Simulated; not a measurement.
# NaLiICl (P4/mmm): equation of state with a fit in Python

Where is the equilibrium volume of NaLiICl (P4/mmm), and how stiff is it? The task is an equation of state with a fit, for NaLiICl (P4/mmm).

Program: an electronic-structure code through its Python package. Level of theory: DFT PBEsol, plane waves, PAW. These are calculated values, not measurements.

## (1) The structure

It takes space group P4/mmm (No. 123, tetragonal). The conventional cell has a = 4.092 Å, b = 4.092 Å, c = 6.215 Å, α = 90.00°, β = 90.00°, γ = 90.00°. Na (site symmetry 4/mmm) has 4 Cl at 2.89 Å and 2 I at 3.11 Å as nearest neighbours. Li (site symmetry 4/mmm) is surrounded by 4 I at 2.89 Å and 2 Cl at 3.11 Å. Around I (site symmetry 4/mmm) lie 4 Li at 2.89 Å and 2 Na at 3.11 Å. Cl (site symmetry 4/mmm) has 4 Na at 2.89 Å and 2 Li at 3.11 Å as nearest neighbours.

The script holds or builds the structure itself.

## (2) The script

Contents of eos.py:

```python
# -*- coding: utf-8 -*-
import dft as az
import numpy as np
from pymatgen.analysis.eos import EOS

vectors0 = np.array([
    [4.091636, 0.0, 0.0],
    [0.0, 4.091636, 0.0],
    [0.0, 0.0, 6.215344],
])
sites = [
    ("Na", (0.5, 0.5, 0.5)),
    ("Li", (0.0, 0.0, 0.0)),
    ("I", (0.5, 0.5, 0.0)),
    ("Cl", (0.0, 0.0, 0.5)),
]


def build(cell):
    crystal = az.Crystal(lattice=az.Lattice.of(cell))
    for symbol, position in sites:
        crystal = crystal.atom(symbol, position)
    return crystal


def main():
    volumes, energies, pressures = [], [], []
    for scale in np.linspace(0.92, 1.08, 7):
        cell = vectors0 * scale ** (1 / 3)
        model = (
            build(cell).calculation()
            .occupations("Fixed")
            .functional("pbesol")
            .basis(500)
            .kpoints(4, 4, 3)
            .stress()
        )
        r = model.run().report
        volumes.append(abs(np.linalg.det(cell)) / len(sites))
        energies.append(r["free_energy_ev"] / len(sites))
        pressures.append(np.trace(r["stress_gpa"]) / 3)
        print(f"V = {volumes[-1]:8.4f} A^3/atom  F = {energies[-1]:.5f} eV/atom  P = {pressures[-1]:8.3f} GPa")

    for form in ["vinet", "pourier_tarantola"]:
        fit = EOS(eos_name=form).fit(volumes, energies)
        print(f"{form:18s} V0 {fit.v0:8.4f} A^3/atom  B0 {fit.b0_GPa:7.1f} GPa  B1 {fit.b1:5.2f}")


if __name__ == "__main__":
    main()
```

## (3) The input behind the calls

The engine receives this input (first run):

```yaml
crystal:
  lattice:
    - [3.9794794545548156, 0.0, 0.0]
    - [0.0, 3.9794794545548156, 0.0]
    - [0.0, 0.0, 6.04497412550641]
  atoms:
    - { symbol: Na, position: [0.5, 0.5, 0.5] }
    - { symbol: Li, position: [0.0, 0.0, 0.0] }
    - { symbol: I, position: [0.5, 0.5, 0.0] }
    - { symbol: Cl, position: [0.0, 0.0, 0.5] }
basis:
  ecutwfc: 500.0
kpoints:
  mp_grid:
    grid: [4, 4, 3]
hamiltonian:
  xc: pbesol
scf:
  occupations:
    method: fixed
output:
  stress: true
```

## (4) The run

Launch:

```
python eos.py
```

The program printed:

```text
V =  23.9324 A^3/atom  F = -2544.44859 eV/atom  P =    0.857 GPa
V =  24.6261 A^3/atom  F = -2544.45072 eV/atom  P =    0.143 GPa
V =  25.3198 A^3/atom  F = -2544.44998 eV/atom  P =   -0.467 GPa
V =  26.0135 A^3/atom  F = -2544.44680 eV/atom  P =   -0.988 GPa
V =  26.7072 A^3/atom  F = -2544.44153 eV/atom  P =   -1.434 GPa
V =  27.4009 A^3/atom  F = -2544.43448 eV/atom  P =   -1.815 GPa
V =  28.0946 A^3/atom  F = -2544.42590 eV/atom  P =   -2.140 GPa
vinet              V0  24.7801 A^3/atom  B0    22.7 GPa  B1  4.53
pourier_tarantola  V0  24.7808 A^3/atom  B0    22.7 GPa  B1  4.39
```

It took 10 s on 1 thread of AMD EPYC 7R43 (Zen 3), shared host; peak memory 0.55 GiB.

## (5) What changed from run to run

The engine's inputs for some of the other runs:

Run 3, against run 1:

```diff
@@ -3,3 +3,3 @@
-    - [3.9794794545548156, 0.0, 0.0]
-    - [0.0, 3.9794794545548156, 0.0]
-    - [0.0, 0.0, 6.04497412550641]
+    - [4.054937736139647, 0.0, 0.0]
+    - [0.0, 4.054937736139647, 0.0]
+    - [0.0, 0.0, 6.159598001554668]
```

Run 5, against run 1:

```diff
@@ -3,3 +3,3 @@
-    - [3.9794794545548156, 0.0, 0.0]
-    - [0.0, 3.9794794545548156, 0.0]
-    - [0.0, 0.0, 6.04497412550641]
+    - [4.127687513982654, 0.0, 0.0]
+    - [0.0, 4.127687513982654, 0.0]
+    - [0.0, 0.0, 6.270107561842501]
```

Run 6, against run 1:

```diff
@@ -3,3 +3,3 @@
-    - [3.9794794545548156, 0.0, 0.0]
-    - [0.0, 3.9794794545548156, 0.0]
-    - [0.0, 0.0, 6.04497412550641]
+    - [4.163120041170023, 0.0, 0.0]
+    - [0.0, 4.163120041170023, 0.0]
+    - [0.0, 0.0, 6.323930860214802]
```

Lines on the test bed's own set-up are left out of the output.

A comment line of the script is reworded here; the code is as run.

## (6) The engine's runs

From the records of these 7 runs:

| run | volume (Å³/atom) | energy from run 2 (meV/atom) | pressure (GPa) | gap on the mesh (eV) | SCF cycles | CPU time (s) |
| --- | --- | --- | --- | --- | --- | --- |
| 1 | 23.932 | 2.13 | 0.86 | 4.25 | 6 | 1.2 |
| 2 | 24.626 | 0.00 | 0.14 | 4.18 | 6 | 1.1 |
| 3 | 25.320 | 0.74 | -0.47 | 4.11 | 6 | 1.1 |
| 4 | 26.014 | 3.92 | -0.99 | 4.04 | 7 | 1.2 |
| 5 | 26.707 | 9.18 | -1.43 | 3.98 | 7 | 1.2 |
| 6 | 27.401 | 16.24 | -1.81 | 3.92 | 6 | 1.2 |
| 7 | 28.095 | 24.82 | -2.14 | 3.86 | 7 | 1.3 |

## (7) Results

| quantity | value |
| --- | --- |
| runs compared | 7 |
| range of energy | 24.82 meV/atom |
| lowest point, volume (Å³/atom) | 24.626 |
| equilibrium volume (fit) | 24.78 Å³/atom |
| bulk modulus (fit) | 23 GPa |

A third-order Birch-Murnaghan fit through the 7 points (the script's own form differs a little) has its minimum at 24.78 Å³ an atom, 4.7 % below the typed cell, with a bulk modulus of 23 GPa and dB/dP = 4.6. From that minimum the energy rises by 2.2 meV an atom on the compressed side and 24.9 meV on the expanded side. The window is off centre, so dB/dP is rough. What to keep in mind:
- Shape and fractional positions are held along the curve, so the bulk modulus is an upper value where they are free to relax, by a factor of two or more in layered or hydrogen-bonded cells.
- Pressure is positive in compression.
- This cell is a computed structure, which may not be the phase found in nature.
